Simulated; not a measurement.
# Cr5Se8: one candidate structure

Where does Cr5Se8 go from the start given, structure listed in a database for this formula (C2/m, No. 12)?

Method: DFT PBE, scalar-relativistic, plane waves, PAW.

## (1) The starting structure

The structure is monoclinic, space group C2/m (No. 12). Conventional cell: a = 11.682 Å, b = 7.247 Å, c = 8.502 Å, α = 90.00°, β = 132.31°, γ = 90.00°. Cr (site symmetry 2/m) has 6 Se at 2.55 to 2.57 Å as nearest neighbours. Cr (site symmetry m) has 6 Se at 2.45 to 2.57 Å as nearest neighbours. Cr (site symmetry 2) is surrounded by 6 Se at 2.47 to 2.59 Å. Se (site symmetry m) has 4 Cr at 2.57 to 2.59 Å as nearest neighbours. Se (site symmetry m) is surrounded by 3 Cr at 2.45 to 2.47 Å. Around Se (site symmetry 1) lie 4 Cr at 2.51 to 2.56 Å.

Structure file:

```xyz
13
Lattice="5.8410 -3.6237 0.0000 5.8410 3.6237 0.0000 -5.7231 0.0000 6.2869" Properties=species:S:1:pos:R:3 pbc="T T T"
Cr    0.0000    0.0000    0.0000
Cr    3.0954    0.0000    0.0611
Cr    2.8635    0.0000    6.2258
Cr    2.9794    1.6646    3.1434
Cr    2.9794   -1.6646    3.1434
Se    7.5460    0.0000    4.2609
Se   -1.5872    0.0000    2.0260
Se    1.4905    0.0000    4.1941
Se    4.4683    0.0000    2.0927
Se   -1.3959    1.8767    5.2202
Se   -1.3959   -1.8767    5.2202
Se    7.3547   -1.8767    1.0667
Se    7.3547    1.8767    1.0667
```

## (2) Probe: one point at the start

input.yaml

```yaml
crystal:
  lattice:
    - [5.8409878213, -3.6237377758, 0.0]
    - [5.8409878213, 3.6237377758, 0.0]
    - [-5.723121749, 0.0, 6.2868516703]
  atoms:
    - { symbol: Cr, position: [0.0, 0.0, 0.0], spin: 3.0 }
    - { symbol: Cr, position: [0.26972778, 0.26972778, 0.00971416], spin: 3.0 }
    - { symbol: Cr, position: [0.73027222, 0.73027222, 0.99028584], spin: 3.0 }
    - { symbol: Cr, position: [0.27031586, 0.72968414, 0.5], spin: 3.0 }
    - { symbol: Cr, position: [0.72968414, 0.27031586, 0.5], spin: 3.0 }
    - { symbol: Se, position: [0.97798972, 0.97798972, 0.67774673] }
    - { symbol: Se, position: [0.02201028, 0.02201028, 0.32225327] }
    - { symbol: Se, position: [0.45442413, 0.45442413, 0.66712621] }
    - { symbol: Se, position: [0.54557587, 0.54557587, 0.33287379] }
    - { symbol: Se, position: [0.02836082, 0.54624108, 0.83033614] }
    - { symbol: Se, position: [0.54624108, 0.02836082, 0.83033614] }
    - { symbol: Se, position: [0.97163918, 0.45375892, 0.16966386] }
    - { symbol: Se, position: [0.45375892, 0.97163918, 0.16966386] }
basis:
  ecutwfc: 420
kpoints:
  mp_grid: { grid: [4, 4, 4] }
hamiltonian:
  xc: pbe
scf:
  occupations: { method: gaussian, width: 0.1 }
  lower_state_search: "off"
output:
  forces: true
  stress: true
  eigenvalues: true
  populations: true
magnetization:
  spin_polarized: true
```

The run is started by

```sh
$ dft run input.yaml --threads 8 --pin off --max-ram 20480MiB --backend cpu --events-out ev --progress --plain --runs-dir out
```

The log of the run:

```text
Warning: RAYON_NUM_THREADS=8 ignored (pool sized by the plan → 8); use --threads N
Engine: dft, x86_64-unknown-linux-gnu
Pseudopotentials: kind: paw
Pseudopotential: Cr, paw, valence charge 14, recommended cutoff 420 eV (normal), Cr.paw
Pseudopotential: Se, paw, valence charge 16, recommended cutoff 420 eV (normal), Se.paw
Functional definition: PBE
  parameter kappa = 0.804
  parameter beta = 0.06672455060314922
  exchange = pbe_x(kappa = kappa, mu = beta*pi^2/3)
  correlation = pbe_c(beta = beta)
Crystal: 13 atoms, lattice volume = 266.138 Å³
Basis set: ecut = 420 eV, 5191 PW (Γ), exchange–correlation on 96×96×120 points (8 copies of the dense FFT grid, shifted against one another)
Bands: 128, of which v1, the nominal top of the filled ones, is band 99 counted from 1 (98 counted from 0)
Symmetry: 4 space group operations
Space group: C2/m (ITA 12), of the structure as read, at distance tolerance 6.4e-5 Å
Magnetic group: BNS 12.58 (UNI 65), of the structure as read, at distance tolerance 6.4e-5 Å
k-points: 24 of 64
Non-local potential: Cr, projectors of the file, l = 0: 3, l = 1: 2, l = 2: 3, l = 3: 1
Non-local potential: Se, projectors of the file, l = 0: 2, l = 1: 2, l = 2: 3, l = 3: 1
PAW form: soft (Blöchl's): semilocal exchange-correlation on the pseudo side does not see the compensation charge
PAW one-centre angular grid: Cr, 590 points (default); XC on 64 Gauss nodes
PAW one-centre angular grid: Se, 590 points (default); XC on 64 Gauss nodes
Initial density: superposition of atomic densities (chi_scale 0.1, normalization cell, long waves kept (reshape's long-wave potential 0.04 eV rms))
Starting moments: Σ|m| = 15 μB on 5 of 13 sites
Initial wavefunctions: pseudopotential atomic-orbital guess
Functional: x = pbe(κ = 0.804, μ = 0.2195149727645171), c = pbe(β = 0.06672455060314922)
SCF iter   1: F=—  HF=-60649.327963 eV  |F-HF|=—  |Δ(HF+E_count)|=         —  Δρ=3.90e-2 (↑3.29e-2 ↓3.90e-2)  dr2=1.15e1  dr2_m=5.69e-1  M=13.861 μB ∫|m|=15.472 μB  β_m=0.30  ethr=3.10e-3  ⟨swp⟩=5.3  Hψ=20527  notcnv=0  defer=28
preconditioner: auto → Kerker (q_TF=auto, 2.597 Å⁻¹)  [metal: Δε(μ)=0.010 eV  Ē_g=8.625 eV  σ=0.100 eV  W_gap=0.05  n_scr=70 (ndim 8)  ℏωp=20.1 eV  f_vac=0.027  D(μ)=7.86/eV (n_scr^D=58)]
spin=Collinear: Kerker preconditioning applied to the charge; magnetization (m = ρ↑ − ρ↓) channel mixes plain (no charge-response kernel on spin).
SCF iter   2: F=—  HF=-60648.438619 eV  |F-HF|=—  |Δ(HF+E_count)|=   8.89e-1  Δρ=2.42e-2 (↑2.42e-2 ↓2.27e-2)  dr2=3.73e0  dr2_m=7.49e-1  M=14.040 μB ∫|m|=16.225 μB  β_m=0.30  ethr=3.10e-3  ⟨swp⟩=2.0  Hψ=8283  notcnv=0  defer=719
Mixer restart at iter 2: flushing history
spin-set hold released at iteration 2 (the charge has settled, or the pull on large starting moments outlasts its swing): the magnetisation degrees of freedom join the quasi-Newton model from the next iteration; the mixer history was flushed
SCF iter   3: F=—  HF=-60648.369996 eV  |F-HF|=—  |Δ(HF+E_count)|=   6.86e-2  Δρ=1.85e-2 (↑1.69e-2 ↓1.85e-2)  dr2=2.58e0  dr2_m=4.11e-1  M=14.037 μB ∫|m|=16.386 μB  β_m=0.62  ethr=1.88e-3  ⟨swp⟩=2.2  Hψ=6077  notcnv=0  defer=719
SCF iter   4: F=—  HF=-60648.505846 eV  |F-HF|=—  |Δ(HF+E_count)|=   1.36e-1  Δρ=2.57e-2 (↑2.57e-2 ↓9.59e-3)  dr2=3.73e0  dr2_m=2.72e-1  M=14.039 μB ∫|m|=16.694 μB  β_m=0.54  ethr=1.30e-3  ⟨swp⟩=2.6  Hψ=10133  notcnv=0  defer=716
SCF iter   5: F=—  HF=-60648.144767 eV  |F-HF|=—  |Δ(HF+E_count)|=   3.61e-1  Δρ=2.75e-3 (↑2.75e-3 ↓1.89e-3)  dr2=1.72e-1  dr2_m=1.76e-3  M=14.036 μB ∫|m|=17.000 μB  β_m=0.66  ethr=1.30e-3  ⟨swp⟩=2.3  Hψ=9013  notcnv=0  defer=728
SCF iter   6: F=—  HF=-60648.137180 eV  |F-HF|=—  |Δ(HF+E_count)|=   7.59e-3  Δρ=2.92e-3 (↑2.92e-3 ↓1.44e-3)  dr2=7.48e-2  dr2_m=2.89e-3  M=14.026 μB ∫|m|=16.963 μB  β_m=0.67  ethr=8.68e-5  ⟨swp⟩=2.0  Hψ=7215  notcnv=0  defer=731
SCF iter   7: F=—  HF=-60648.132923 eV  |F-HF|=—  |Δ(HF+E_count)|=   4.26e-3  Δρ=2.26e-3 (↑2.26e-3 ↓1.01e-3)  dr2=5.64e-2  dr2_m=1.43e-3  M=14.032 μB ∫|m|=17.016 μB  β_m=0.61  ethr=3.78e-5  ⟨swp⟩=2.0  Hψ=8394  notcnv=0  defer=731
SCF iter   8: F=—  HF=-60648.131614 eV  |F-HF|=—  |Δ(HF+E_count)|=   1.31e-3  Δρ=2.17e-3 (↑2.17e-3 ↓6.83e-4)  dr2=3.51e-2  dr2_m=1.65e-3  M=14.033 μB ∫|m|=17.022 μB  β_m=0.49  ethr=2.85e-5  ⟨swp⟩=2.0  Hψ=6855  notcnv=0  defer=735
SCF iter   9: F=—  HF=-60648.129437 eV  |F-HF|=—  |Δ(HF+E_count)|=   2.18e-3  Δρ=7.64e-4 (↑7.64e-4 ↓3.66e-4)  dr2=3.79e-3  dr2_m=2.20e-4  M=14.029 μB ∫|m|=17.005 μB  β_m=0.75  ethr=1.77e-5  ⟨swp⟩=2.0  Hψ=6227  notcnv=0  defer=735
SCF iter  10: F=—  HF=-60648.130571 eV  |F-HF|=—  |Δ(HF+E_count)|=   1.13e-3  Δρ=1.55e-4 (↑1.55e-4 ↓1.07e-4)  dr2=2.90e-4  dr2_m=7.19e-6  M=14.030 μB ∫|m|=17.003 μB  β_m=0.77  ethr=1.91e-6  ⟨swp⟩=2.0  Hψ=7150  notcnv=0  defer=735
SCF iter  11: F=—  HF=-60648.130700 eV  |F-HF|=—  |Δ(HF+E_count)|=   1.29e-4  Δρ=1.61e-4 (↑1.61e-4 ↓7.53e-5)  dr2=2.30e-4  dr2_m=7.93e-6  M=14.031 μB ∫|m|=17.000 μB  β_m=0.89  ethr=1.46e-7  ⟨swp⟩=2.0  Hψ=8534  notcnv=0  defer=735
SCF iter  12: F=—  HF=-60648.130760 eV  |F-HF|=—  |Δ(HF+E_count)|=   5.98e-5  Δρ=1.59e-4 (↑1.59e-4 ↓4.66e-5)  dr2=1.33e-4  dr2_m=9.07e-6  M=14.030 μB ∫|m|=16.997 μB  β_m=0.75  ethr=1.16e-7  ⟨swp⟩=2.0  Hψ=8462  notcnv=0  defer=735
SCF iter  13: F=—  HF=-60648.130761 eV  |F-HF|=—  |Δ(HF+E_count)|=   1.10e-6  Δρ=3.94e-5 (↑3.94e-5 ↓1.88e-5)  dr2=1.30e-5  dr2_m=4.71e-7  M=14.030 μB ∫|m|=16.997 μB  β_m=0.79  ethr=6.74e-8  ⟨swp⟩=2.0  Hψ=6721  notcnv=0  defer=735
SCF iter  14: F=—  HF=-60648.130605 eV  |F-HF|=—  |Δ(HF+E_count)|=   1.57e-4  Δρ=2.98e-5 (↑2.98e-5 ↓1.15e-5)  dr2=5.60e-6  dr2_m=2.48e-7  M=14.030 μB ∫|m|=16.996 μB  β_m=0.82  ethr=6.58e-9  ⟨swp⟩=2.0  Hψ=9029  notcnv=0  defer=729
SCF iter  15: F=—  HF=-60648.130605 eV  |F-HF|=—  |Δ(HF+E_count)|=   2.64e-7  Δρ=8.56e-6 (↑8.56e-6 ↓3.26e-6)  dr2=5.74e-7  dr2_m=2.44e-8  M=14.030 μB ∫|m|=16.996 μB  β_m=0.77  ethr=2.83e-9  ⟨swp⟩=2.0  Hψ=7818  notcnv=0  defer=729
SCF iter  16: F=—  HF=-60648.130605 eV  |F-HF|=—  |Δ(HF+E_count)|=   2.64e-8  Δρ=3.94e-6 (↑3.94e-6 ↓1.76e-6)  dr2=1.29e-7  dr2_m=6.19e-9  M=14.030 μB ∫|m|=16.996 μB  β_m=0.89  ethr=2.90e-10  ⟨swp⟩=2.1  Hψ=7065  notcnv=0  defer=729
SCF iter  17: F=—  HF=-60648.130605 eV  |F-HF|=—  |Δ(HF+E_count)|=   3.44e-8  Δρ=4.23e-6 (↑4.23e-6 ↓1.43e-6)  dr2=1.11e-7  dr2_m=5.13e-9  M=14.030 μB ∫|m|=16.997 μB  β_m=0.69  ethr=5.05e-11  ⟨swp⟩=9.5  Hψ=23543  notcnv=0
SCF iter  18: F=-60648.130605 eV  HF=-60648.130605 eV  |F-HF|=1.62e-8  |Δ(HF+E_count)|=   1.00e-8  Δρ=1.53e-6 (↑1.53e-6 ↓6.20e-7)  dr2=2.22e-8  dr2_m=7.23e-10  M=14.030 μB ∫|m|=16.997 μB  ethr=5.05e-11  ⟨swp⟩=3.0  Hψ=15764  notcnv=0
SCF 1 converged in 18 iterations: F = -60648.130605 eV  dr2 = 2.22e-8
SCF converged after 18 iterations
Magnetization: 14.0304 μB (106.0152 up, 91.9848 down)
Absolute magnetization: 16.9176 μB (∫|ρ↑−ρ↓|, with the PAW one-centre terms)
Spin contamination: 0.7252 ħ² per cell (⟨S²⟩ above its minimum at these occupations)
Per-site moments (μB) at R_I (Å): [(2.9057200124386533, 1.0501687489166853), (2.7165740750211658, 1.0114809540971876), (2.7165740750211653, 1.0114809540971874), (2.6880968705969095, 1.0181133499376789), (2.6880968705969104, 1.0181133499376789), (-0.13314820861434937, 1.0616262810575625), (-0.1331482086143491, 1.0616262810575625), (-0.14837769835898462, 1.0114809540971874), (-0.1483776983589845, 1.0114809540971876), (-0.1302663515581363, 1.036284837536451), (-0.13026635155813607, 1.036284837536451), (-0.13026635155813665, 1.0362848375364508), (-0.1302663515581363, 1.0362848375364508)]
Free energy (F): -60648.130605 eV
Harris-Foulkes:  -60648.130605 eV  (|F-HF|=1.62e-8)
Internal energy: -60648.110176 eV  (E = F + TS)
E sigma→0 (E₀):  -60648.120391 eV
Entropy (-TS):   -0.020429 eV (-1.571 meV/atom)
Fermi energy:    10.075521 eV
--- Per-component energies (eV) ---
  E_band       = -4159.644145
  E_kinetic    = 2655.258278
  E_local      = -28152.067065  (includes V_loc(G=0)·N_el)
  E_nonlocal   = -4353.489601
  E_hartree    = 13411.152940
  E_xc         = -1526.847803
  E_vxc        = -1669.105302  (∫ρ·V_xc dr)
  E_paw        = -21278.924125  (= ΣΔE_a)
  E_vpaw       = 537.456606  (= ΣTr[D̂ρ^β])
  E_aug_tail   = -0.003028  (compensation charges beyond the density's cutoff)
  E_ewald      = -21403.189774
  E_smearing   = -0.020429  (= −TS)
  E_closure    = -0.000000  (closes the sum)
  Σ components = -60648.130605   (vs F -60648.130605, Δ=0.00e0)
--- Forces (eV/Å), atoms counted from 1 ---
  atom   1  Cr    -0.00000000     0.00000000     0.00000000
  atom   2  Cr    -0.02754487    -0.00000000     0.07467604
  atom   3  Cr     0.02754487     0.00000000    -0.07467604
  atom   4  Cr     0.00000000    -0.12861599     0.00000000
  atom   5  Cr    -0.00000000     0.12861599    -0.00000000
  atom   6  Se     0.05275184     0.00000000    -0.06066555
  atom   7  Se    -0.05275184    -0.00000000     0.06066555
  atom   8  Se    -0.00718558    -0.00000000    -0.01111755
  atom   9  Se     0.00718558     0.00000000     0.01111755
  atom  10  Se    -0.00271238    -0.04339031    -0.01574889
  atom  11  Se    -0.00271238     0.04339031    -0.01574889
  atom  12  Se     0.00271238     0.04339031     0.01574889
  atom  13  Se     0.00271238    -0.04339031     0.01574889
  max |Σ_I F_I| component: 3.47e-18 eV/Å
--- Stress (GPa, compression-positive) ---
       -0.054727      -0.000000       0.074871
       -0.000000       0.067114      -0.000000
        0.074871      -0.000000      -0.007950
  P = ⅓ Tr σ = 0.0015 GPa (0.015 kbar)
--- Band table (eV; the first three rows and the last of 48) ---
  k-point 0 ↑: bands = ["-62.7937", "-62.7062", "-62.7051", "-62.6028", "-62.6024", "-37.4494", "-37.4494", "-37.4488", "-37.4485", "-37.4431", "-37.4427", "-37.4419", "-37.4419", "-37.4373", "-37.4370", "-37.4368", "-37.4368", "-37.4190", "-37.4189", "-37.4185", "-37.4184", "-37.4180", "-37.4177", "-37.4175", "-37.4170", "-37.3470", "-37.3465", "-37.3415", "-37.3410", "-37.3330", "-37.3329", "-37.3129", "-37.3128", "-37.3098", "-37.3098", "-37.2265", "-37.2261", "-37.2207", "-37.2206", "-37.2060", "-37.2059", "-37.2018", "-37.2013", "-37.1940", "-37.1938", "-34.1762", "-34.1688", "-34.1336", "-34.0814", "-34.0786", "-34.0707", "-34.0504", "-34.0479", "-34.0443", "-33.9752", "-33.9703", "-33.9690", "-33.9629", "-33.9492", "-33.9489", "-4.0718", "-2.5970", "-2.4904", "-2.4885", "-2.3572", "-2.3411", "-2.2943", "-2.2587", "4.0085", "4.4181", "4.4622", "4.5714", "5.0363", "5.3054", "6.0612", "6.3931", "6.5472", "6.9551", "6.9640", "7.0588", "7.0604", "7.1593", "7.1819", "7.2461", "7.5217", "7.5710", "7.8197", "8.0484", "8.4096", "8.4317", "8.5776", "8.6286", "8.6856", "8.6916", "8.8674", "9.0256", "9.1116", "9.1407", "9.1658", "9.2267", "9.2584", "9.2921", "9.4550", "9.7982", "10.1491", "10.3250", "10.4284", "10.6472", "10.7052", "11.7716", "11.8262", "11.8424", "12.0971", "12.2238", "12.3966", "12.6125", "12.8141", "14.5866", "14.8077", "14.9857", "15.1232", "15.2573", "15.5746", "15.6698", "15.8725", "16.7955", "17.0818", "17.1519"]
  k-point 1 ↑: bands = ["-62.7937", "-62.7062", "-62.7051", "-62.6028", "-62.6024", "-37.4495", "-37.4494", "-37.4488", "-37.4484", "-37.4431", "-37.4428", "-37.4421", "-37.4417", "-37.4374", "-37.4371", "-37.4369", "-37.4365", "-37.4191", "-37.4189", "-37.4185", "-37.4183", "-37.4181", "-37.4177", "-37.4174", "-37.4171", "-37.3476", "-37.3460", "-37.3415", "-37.3410", "-37.3330", "-37.3329", "-37.3129", "-37.3128", "-37.3098", "-37.3098", "-37.2265", "-37.2261", "-37.2207", "-37.2206", "-37.2060", "-37.2059", "-37.2018", "-37.2013", "-37.1940", "-37.1938", "-34.1762", "-34.1688", "-34.1336", "-34.0814", "-34.0786", "-34.0705", "-34.0503", "-34.0474", "-34.0440", "-33.9755", "-33.9703", "-33.9691", "-33.9629", "-33.9497", "-33.9490", "-3.9223", "-2.9116", "-2.5521", "-2.4360", "-2.4360", "-2.3143", "-2.2489", "-2.1795", "4.2635", "4.6669", "4.7159", "4.9748", "5.1523", "5.3672", "6.0021", "6.1299", "6.5182", "6.6658", "6.8127", "6.9927", "7.0243", "7.0838", "7.1512", "7.2428", "7.3806", "7.5998", "7.7576", "8.0306", "8.1111", "8.2503", "8.3676", "8.4364", "8.6354", "8.6747", "8.8364", "8.9627", "9.1018", "9.1705", "9.1908", "9.2812", "9.4483", "9.5091", "9.5231", "9.6811", "9.8764", "9.9203", "10.2447", "10.4131", "10.9665", "11.7405", "11.8672", "11.9274", "11.9374", "12.1596", "12.3277", "12.5570", "12.7810", "15.2507", "15.3992", "15.5008", "15.7416", "15.9249", "16.1773", "16.2205", "16.3584", "16.9942", "17.6322", "17.7644"]
  k-point 2 ↑: bands = ["-62.7937", "-62.7062", "-62.7051", "-62.6028", "-62.6024", "-37.4496", "-37.4493", "-37.4489", "-37.4484", "-37.4430", "-37.4428", "-37.4421", "-37.4416", "-37.4375", "-37.4373", "-37.4368", "-37.4363", "-37.4191", "-37.4190", "-37.4185", "-37.4182", "-37.4181", "-37.4176", "-37.4173", "-37.4171", "-37.3479", "-37.3456", "-37.3415", "-37.3410", "-37.3330", "-37.3329", "-37.3129", "-37.3128", "-37.3098", "-37.3098", "-37.2265", "-37.2261", "-37.2207", "-37.2206", "-37.2060", "-37.2059", "-37.2018", "-37.2013", "-37.1940", "-37.1938", "-34.1762", "-34.1688", "-34.1336", "-34.0814", "-34.0786", "-34.0703", "-34.0503", "-34.0469", "-34.0437", "-33.9758", "-33.9703", "-33.9692", "-33.9629", "-33.9502", "-33.9492", "-3.6137", "-3.3453", "-2.5806", "-2.4565", "-2.4167", "-2.2593", "-2.2339", "-2.1930", "4.5908", "5.0715", "5.1634", "5.3075", "5.3327", "5.3728", "5.9057", "6.0045", "6.3652", "6.4960", "6.5574", "6.7674", "6.9096", "6.9707", "7.0800", "7.2003", "7.2455", "7.3085", "7.6325", "7.9631", "7.9831", "8.0341", "8.2564", "8.4358", "8.6141", "8.6581", "8.9156", "8.9987", "9.1048", "9.1584", "9.2035", "9.3429", "9.3785", "9.4583", "9.6517", "9.7351", "9.7565", "9.8817", "9.9197", "10.3216", "10.9598", "11.3897", "11.9993", "12.0224", "12.0610", "12.1723", "12.2815", "12.4712", "12.7432", "15.7681", "16.1885", "16.2838", "16.3866", "16.4321", "16.8592", "16.9534", "17.1121", "17.5283", "17.6973", "17.8931"]
  k-point 23 ↓: bands = ["-59.7821", "-59.7809", "-59.6789", "-59.6457", "-59.6450", "-37.4755", "-37.4754", "-37.4749", "-37.4747", "-37.4687", "-37.4683", "-37.4678", "-37.4676", "-37.4629", "-37.4627", "-37.4625", "-37.4623", "-37.4416", "-37.4416", "-37.4413", "-37.4411", "-37.4406", "-37.4403", "-37.4402", "-37.4396", "-37.3749", "-37.3731", "-37.3687", "-37.3683", "-37.3565", "-37.3563", "-37.3330", "-37.3329", "-37.3308", "-37.3307", "-37.2585", "-37.2582", "-37.2562", "-37.2560", "-37.2373", "-37.2373", "-37.2237", "-37.2233", "-37.2172", "-37.2170", "-31.2778", "-31.2736", "-31.1793", "-31.1558", "-31.1143", "-31.1118", "-31.1097", "-31.1086", "-31.0984", "-31.0836", "-31.0600", "-31.0473", "-31.0465", "-31.0231", "-31.0184", "-3.7212", "-3.1942", "-2.7234", "-2.5727", "-2.5270", "-2.5229", "-2.4966", "-2.3717", "4.6598", "4.7361", "4.9264", "5.2727", "5.8344", "6.3238", "6.6206", "6.8939", "7.0317", "7.2126", "7.2706", "7.3076", "7.6269", "7.6697", "7.7219", "7.8510", "7.9223", "7.9446", "8.1452", "8.1502", "8.2323", "8.3650", "9.3610", "9.5578", "10.5926", "10.9142", "10.9590", "11.4108", "11.4359", "11.5855", "11.6544", "11.9321", "12.0725", "12.1446", "12.2004", "12.2301", "12.2348", "12.3417", "12.3670", "12.6414", "12.6909", "13.0498", "13.3299", "13.4055", "13.5353", "13.5469", "13.6147", "13.7559", "14.1235", "15.5554", "15.6449", "16.1261", "16.1429", "16.2958", "16.6770", "16.6843", "17.1852", "17.4286", "17.5700", "17.6546"]
--- Löwdin populations: 13 sites ---
  site symbol       q [e]    m [muB]
     0     Cr     13.3648     3.2497
     1     Cr     13.3738     3.0919
     2     Cr     13.3738     3.0919
     3     Cr     13.3667     3.0423
     4     Cr     13.3667     3.0423
     5     Se     16.3495    -0.1917
     6     Se     16.3495    -0.1917
     7     Se     16.2691    -0.2419
     8     Se     16.2691    -0.2419
     9     Se     16.3037    -0.1958
    10     Se     16.3037    -0.1958
    11     Se     16.3037    -0.1958
    12     Se     16.3037    -0.1958
  spilling = 0.003548 (of n_electrons = 198.000000)
```

It took 45 s on 8 threads of AMD EPYC 7R43 (Zen 3), shared host; peak memory 2.2 GiB.

Site by site:

| atom | moment in the atom's sphere (μB) | Löwdin electrons |
| --- | --- | --- |
| Cr1 | 2.91 | 13.36 |
| Cr2 | 2.72 | 13.37 |
| Cr3 | 2.72 | 13.37 |
| Cr4 | 2.69 | 13.37 |
| Cr5 | 2.69 | 13.37 |
| Se6 | -0.13 | 16.35 |
| Se7 | -0.13 | 16.35 |
| Se8 | -0.15 | 16.27 |
| Se9 | -0.15 | 16.27 |
| Se10 | -0.13 | 16.30 |
| Se11 | -0.13 | 16.30 |
| Se12 | -0.13 | 16.30 |
| Se13 | -0.13 | 16.30 |

The Löwdin counts miss 0.70 of the 198 electrons, which the atomic orbitals do not span, so they are no charges.

From the probe: pressure 0.0 GPa, largest force 0.13 eV/Å, gap on this mesh none (metal). The gap decides the next run's mesh: 8×8×6 points.

[end of part 1 of 2]
